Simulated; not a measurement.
Molecular dynamics of K3Pt2Cl8, charge -1

input.yaml

```yaml
accuracy: low
crystal:
  lattice:
    - [7.014635, 0.0, 0.0]
    - [0.0, 7.014635, 0.0]
    - [0.0, 0.0, 8.293122]
  atoms:
    - { symbol: K, position: [-0.01422836, 0.40451554, 0.25732985] }
    - { symbol: K, position: [0.56533571, -0.045284, 0.24486207] }
    - { symbol: Pt, position: [-0.01995808, -0.07723763, -0.00213334] }
    - { symbol: Cl, position: [0.17079365, 0.67011651, -0.0284585] }
    - { symbol: Cl, position: [0.23539994, 0.12859835, 0.00035321] }
    - { symbol: Cl, position: [0.73958456, 0.7090439, 0.03306809] }
    - { symbol: Cl, position: [0.77925671, 0.18419944, 0.01357852] }
    - { symbol: K, position: [0.44040088, -0.09802157, 0.76193737] }
    - { symbol: Pt, position: [0.08119679, -0.04672979, 0.49346648] }
    - { symbol: Cl, position: [0.27268891, 0.69457221, 0.40159322] }
    - { symbol: Cl, position: [0.31853758, 0.17572467, 0.47555026] }
    - { symbol: Cl, position: [0.80661428, 0.77386127, 0.53367941] }
    - { symbol: Cl, position: [0.88016448, 0.2093324, 0.58864457] }
total_charge: -1
basis:
  ecutwfc: 420.0
kpoints:
  mp_grid: { grid: [1, 1, 1] }
hamiltonian:
  xc: pbe
scf:
  occupations: { method: fermi_dirac, width: 0.05 }
  lower_state_search: "off"
md:
  timestep: 2
  n_steps: 400
  ensemble: nvt_nose_hoover
  temperature: 800.0
  initial_velocities: maxwell_boltzmann
  seed: 864221
  nose_hoover: { tau: 200.0, chain_length: 3 }
```

Launched with:

```bash
$ dft run input.yaml --threads 1 --pin off --max-ram 3072MiB --backend cpu --events-out ev --progress --plain --runs-dir out
```

It goes on from the last frame of an earlier run, with new velocities.

Output, in part (step lines):

```
md step     0: t =     0.00 fs  T =   800.0 K  F+E_penalty+E_count = -38306.28516614 eV  E_kin = 1.240896 eV  conserved = -38305.04427015 eV  (10 SCF iters)
md step     1: t =     2.00 fs  T =   801.8 K  F+E_penalty+E_count = -38306.28795990 eV  E_kin = 1.243636 eV  conserved = -38305.04432374 eV  (8 SCF iters)
md step     2: t =     4.00 fs  T =   797.2 K  F+E_penalty+E_count = -38306.28095463 eV  E_kin = 1.236622 eV  conserved = -38305.04433223 eV  (8 SCF iters)
md step     3: t =     6.00 fs  T =   786.3 K  F+E_penalty+E_count = -38306.26397368 eV  E_kin = 1.219675 eV  conserved = -38305.04429846 eV  (8 SCF iters)
md step     4: t =     8.00 fs  T =   769.3 K  F+E_penalty+E_count = -38306.23750257 eV  E_kin = 1.193279 eV  conserved = -38305.04422858 eV  (8 SCF iters)
md step     5: t =    10.00 fs  T =   746.9 K  F+E_penalty+E_count = -38306.20259885 eV  E_kin = 1.158487 eV  conserved = -38305.04413115 eV  (3 SCF iters)
md step     6: t =    12.00 fs  T =   720.0 K  F+E_penalty+E_count = -38306.16076342 eV  E_kin = 1.116796 eV  conserved = -38305.04401560 eV  (3 SCF iters)
md step     7: t =    14.00 fs  T =   689.8 K  F+E_penalty+E_count = -38306.11379193 eV  E_kin = 1.069998 eV  conserved = -38305.04389172 eV  (3 SCF iters)
[... lines left out ...]
md step   399: t =   798.00 fs  T =   842.5 K  F+E_penalty+E_count = -38305.64739539 eV  E_kin = 1.306759 eV  conserved = -38305.04317824 eV  (2 SCF iters)
md step   400: t =   800.00 fs  T =   825.5 K  F+E_penalty+E_count = -38305.62316977 eV  E_kin = 1.280406 eV  conserved = -38305.04311939 eV  (8 SCF iters)
```

The steps, from the saved trajectory:

```json
{"time (fs)": "0.0", "T (K)": "800", "potential energy less start (eV)": "0.000", "conserved less start (meV/atom)": "0.00"}
{"time (fs)": "26.0", "T (K)": "507", "potential energy less start (eV)": "0.457", "conserved less start (meV/atom)": "0.07"}
{"time (fs)": "52.0", "T (K)": "551", "potential energy less start (eV)": "0.396", "conserved less start (meV/atom)": "0.04"}
{"time (fs)": "78.0", "T (K)": "666", "potential energy less start (eV)": "0.242", "conserved less start (meV/atom)": "0.04"}
{"time (fs)": "104.0", "T (K)": "855", "potential energy less start (eV)": "-0.019", "conserved less start (meV/atom)": "0.03"}
{"time (fs)": "130.0", "T (K)": "699", "potential energy less start (eV)": "0.265", "conserved less start (meV/atom)": "0.05"}
{"time (fs)": "156.0", "T (K)": "542", "potential energy less start (eV)": "0.540", "conserved less start (meV/atom)": "0.09"}
{"time (fs)": "182.0", "T (K)": "951", "potential energy less start (eV)": "-0.035", "conserved less start (meV/atom)": "0.02"}
{"time (fs)": "208.0", "T (K)": "920", "potential energy less start (eV)": "0.085", "conserved less start (meV/atom)": "0.06"}
{"time (fs)": "234.0", "T (K)": "751", "potential energy less start (eV)": "0.412", "conserved less start (meV/atom)": "0.07"}
{"time (fs)": "260.0", "T (K)": "578", "potential energy less start (eV)": "0.737", "conserved less start (meV/atom)": "0.09"}
{"time (fs)": "286.0", "T (K)": "691", "potential energy less start (eV)": "0.629", "conserved less start (meV/atom)": "0.02"}
{"time (fs)": "312.0", "T (K)": "618", "potential energy less start (eV)": "0.818", "conserved less start (meV/atom)": "0.12"}
{"time (fs)": "338.0", "T (K)": "999", "potential energy less start (eV)": "0.350", "conserved less start (meV/atom)": "0.05"}
{"time (fs)": "364.0", "T (K)": "940", "potential energy less start (eV)": "0.561", "conserved less start (meV/atom)": "0.11"}
{"time (fs)": "390.0", "T (K)": "1116", "potential energy less start (eV)": "0.404", "conserved less start (meV/atom)": "0.06"}
{"time (fs)": "416.0", "T (K)": "664", "potential energy less start (eV)": "1.183", "conserved less start (meV/atom)": "0.17"}
{"time (fs)": "442.0", "T (K)": "1054", "potential energy less start (eV)": "0.637", "conserved less start (meV/atom)": "0.06"}
{"time (fs)": "468.0", "T (K)": "1120", "potential energy less start (eV)": "0.593", "conserved less start (meV/atom)": "0.15"}
{"time (fs)": "494.0", "T (K)": "1451", "potential energy less start (eV)": "0.103", "conserved less start (meV/atom)": "0.09"}
{"time (fs)": "520.0", "T (K)": "1308", "potential energy less start (eV)": "0.297", "conserved less start (meV/atom)": "0.08"}
{"time (fs)": "546.0", "T (K)": "938", "potential energy less start (eV)": "0.827", "conserved less start (meV/atom)": "0.10"}
{"time (fs)": "572.0", "T (K)": "789", "potential energy less start (eV)": "1.019", "conserved less start (meV/atom)": "0.11"}
{"time (fs)": "598.0", "T (K)": "872", "potential energy less start (eV)": "0.865", "conserved less start (meV/atom)": "0.11"}
{"time (fs)": "624.0", "T (K)": "1193", "potential energy less start (eV)": "0.330", "conserved less start (meV/atom)": "0.06"}
{"time (fs)": "650.0", "T (K)": "867", "potential energy less start (eV)": "0.789", "conserved less start (meV/atom)": "0.13"}
{"time (fs)": "676.0", "T (K)": "929", "potential energy less start (eV)": "0.651", "conserved less start (meV/atom)": "0.06"}
{"time (fs)": "702.0", "T (K)": "840", "potential energy less start (eV)": "0.752", "conserved less start (meV/atom)": "0.09"}
{"time (fs)": "728.0", "T (K)": "816", "potential energy less start (eV)": "0.754", "conserved less start (meV/atom)": "0.10"}
{"time (fs)": "754.0", "T (K)": "754", "potential energy less start (eV)": "0.821", "conserved less start (meV/atom)": "0.10"}
{"time (fs)": "780.0", "T (K)": "897", "potential energy less start (eV)": "0.573", "conserved less start (meV/atom)": "0.06"}
```

The run went to its last step. The conserved energy stayed within 0.18 meV per atom of its start (net change 0.089 meV per atom), so the integration is sound. The mean temperature of the second half is 21 % above the set value. A run of 0.8 ps of so small a system gives no equilibrium averages. Limits of this set-up: coarse k mesh, low accuracy level, charged cell in a uniform background, uncorrected.

Mean squared displacements from the first frame to the last, about the centre of mass: K 0.36 Å², Pt 1.17 Å², Cl 2.09 Å².

Last frame:

```xyz
13
Lattice="7.0146 0.0000 0.0000 0.0000 7.0146 0.0000 0.0000 0.0000 8.2931" Properties=species:S:1:pos:R:3
K 0.081 3.106 2.326
K 4.077 -0.043 1.556
Pt 0.873 -0.460 -0.065
Cl 2.318 4.917 0.889
Cl 2.402 1.491 -0.120
Cl 6.232 4.739 -0.117
Cl 6.240 1.040 -0.665
K 3.774 -0.353 6.080
Pt -0.564 -0.431 4.205
Cl 0.510 4.766 5.203
Cl 1.220 0.855 4.413
Cl 4.920 4.777 3.522
Cl 5.226 1.434 3.828
```

The run took 10 min on 1 thread of Arm Neoverse V1, with other jobs on the host, peak memory 0.51 GiB.
